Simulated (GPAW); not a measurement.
The system is InSb3.

```
CELL_PARAMETERS angstrom
4.80637 0.00000 0.00000
0.00000 4.80637 0.00000
0.00000 0.00000 4.80637
ATOMIC_POSITIONS crystal
Sb 0.50000 0.50000 0.00000
Sb 0.00000 0.50000 0.50000
Sb 0.50000 0.00000 0.50000
In 0.00000 0.00000 0.00000
```

The cell comes from a database or a generator and needn't be the stable form of this composition.

| Quantity | Value |
| --- | --- |
| Program | GPAW 26.7.0 |
| Task | relaxation of cell and atoms |
| Functional | PBEsol |
| Dispersion | D3 |
| Potentials or basis | PAW data sets generated in the run's folder for this functional |
| Cutoff | 600 eV |
| Basis | pw |
| k mesh | 5 × 5 × 5 |
| Occupations | fermi-dirac, width 0.05 eV |
| Spin | no spin polarisation |

At the start: pressure -3.9 GPa; volume 27.76 Å³/atom.

Problem. How do energy, volume and symmetry change on relaxing?

Solution. Over 4 steps the energy falls by 25.6 meV/atom and the volume is 25.81 Å³/atom (-7.0 %); space group Pm-3m (No. 221, to 0.05 Å).

The path:
```csv
step,energy change (eV),largest force (eV/Å),pressure (GPa),volume (Å³)
1,0.0000,0.0000,-3.91,111.03
2,-0.0188,0.0000,-3.59,110.23
3,-0.1011,0.0000,0.51,102.36
4,-0.1026,0.0000,-0.05,103.24
```

Final structure:
```xyz
4
Lattice="4.6912 0.0000 0.0000 0.0000 4.6912 0.0000 0.0000 0.0000 4.6912" Properties=species:S:1:pos:R:3 pbc="T T T"
Sb    2.3456    2.3456    0.0000
Sb    0.0000    2.3456    2.3456
Sb    2.3456    0.0000    2.3456
In    0.0000    0.0000    0.0000
```

Caveat: the real-space grid changes only in steps as the cell moves; pairwise dispersion overbinds metals, which lowers pressure and volume.

Time and hardware: the PBEsol+D3 cell relaxation behind this (4 atoms in its input) took 94 s (wall time) on one thread of Arm Neoverse V2. The host was shared, so the time is rough.
